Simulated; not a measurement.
**WN (quartet): trial inputs and their diagnosis**

2 inputs are run for WN (quartet) as typed; the log has to tell whether the result can be used and what must change.

The runs use an electronic-structure code, Gaussian basis; the settings change from run to run.

20 further runs of the same task are left out: 6 that didn't finish, 14 set aside as unsound or not needed. Runs told in other sessions of the task aren't counted.

## Step 1: The system

The geometry is a PBE0/def2-TZVP stationary point (not a proven minimum) of the parent state, kept for this charge and spin. No spin-orbit coupling is included. Elements past krypton take def2 core potentials.

2 atoms, charge 0, spin multiplicity 4.

Atoms are counted from 1 here; the program's logs count them from 0.

Bond lengths: W1–N2 1.844 Å.

Coordinates:

```
W     0.0000    0.0000    0.0000
N     0.0000    0.0000    1.8436
```

## Step 2: Attempt 1

Contents of in.yaml:

```yaml
crystal:
  periodic: [false, false, false]
  atoms:
    - {symbol: W, position_ang: [0.000000, 0.000000, 0.000000]}
    - {symbol: N, position_ang: [0.000000, 0.000000, 1.843600]}
basis:
  gaussian: {orbitals: def2-SVP}
magnetization: {spin_polarized: true, initial_magnetization: 4}
correlation: {method: bccd_t, electrons: valence}
output: {forces: true}
```

Run with:

```console
dft run in.yaml --threads 1 --pin off --events-out ev --progress --plain --max-ram 2393MiB
```

Log:

```text
Error: a molecule whose nuclei and cores have a total charge of 21 cannot have a net charge of 0 together with 4 unpaired electrons
```

It took 0.03 s on 1 thread of Arm Neoverse V1, shared host.

Diagnosis: The run was refused. The number of unpaired electrons doesn't fit the electron count. Cure: make charge and initial_magnetization agree.

## Step 3: Attempt 2

Contents of in.yaml:

```yaml
crystal:
  periodic: [false, false, false]
  atoms:
    - {symbol: W, position_ang: [0.000000, 0.000000, 0.000000]}
    - {symbol: N, position_ang: [0.000000, 0.000000, 1.843600]}
basis:
  gaussian: {orbitals: def2-SVP}
magnetization: {spin_polarized: false, initial_magnetization: 3}
correlation: {method: sc_nevpt2, electrons: outside_noble_gas, active_space: {window: {electrons: 5, orbitals: 5}, states: [{multiplicity: 4, weights: [1, 1, 1, 1, 1, 1, 1, 1, 1, 1, 1, 1, 1, 1, 1, 1, 1, 1, 1, 1, 1, 1, 1, 1, 1, 1, 1, 1, 1, 1]}]}}
```

Same command.

Log:

```text
Functional definition: HF
  name "HF"
  cite "Fock, Z. Phys. 61, 126 (1930) doi:10.1007/BF01340294"
  parent pbe
  exchange = exact_x
  correlation = 0
842 factors; integrals over basis functions are off by at most 1.9e-7 eV
mean field evaluation 1: about -3273.7820 eV, gradient 5.8e1 eV
mean field evaluation 2: about -3273.7875 eV, gradient 5.8e1 eV
mean field evaluation 4: about -3278.2413 eV, gradient 4.2e1 eV
mean field evaluation 8: about -3282.8157 eV, gradient 8.4e-1 eV
mean field evaluation 16: about -3276.0543 eV, gradient 3.6e1 eV
mean field evaluation 32: about -3282.8064 eV, gradient 1.0e0 eV
mean field evaluation 64: about -3280.0030 eV, gradient 1.7e-6 eV
mean field evaluation 96: about -3281.9791 eV, gradient 1.3e1 eV
mean field evaluation 128: about -3281.6911 eV, gradient 7.2e-2 eV
mean field evaluation 160: about -3244.0859 eV, gradient 7.2e1 eV
mean field -3282.82606894 eV, -120.6416328540 hartree, gradient 5.9e-6 eV, S^2 3.750000; 12 other end points of the search recorded, 0 dependent functions left out
reference -3282.82606894 eV, -120.6416328540 hartree; 12, 9 occupied and 34, 37 virtual orbitals, 842 factors
Error: 30 states are sought, and the space of determinants holds 24 states of this symmetry and spin
```

It took 3.2 s on 1 thread of Arm Neoverse V1, shared host.

**Diagnosis.** The run stopped with an error. The list of states asked for (weights, spin or count) can't be met. Cure: mend what the message names.

## Step 4: How the runs ended

| attempt | level | ended | cause | time |
| --- | --- | --- | --- | --- |
| 1 | BCCD(T) on UHF/def2-SVP | refused | the number of unpaired electrons doesn't fit the electron count | 0.03 s |
| 2 | NEVPT2(5,5)/def2-SVP | stopped by an error | the list of states asked for (weights, spin or count) can't be met | 3.2 s |

1 refused, 1 stopped by an error.
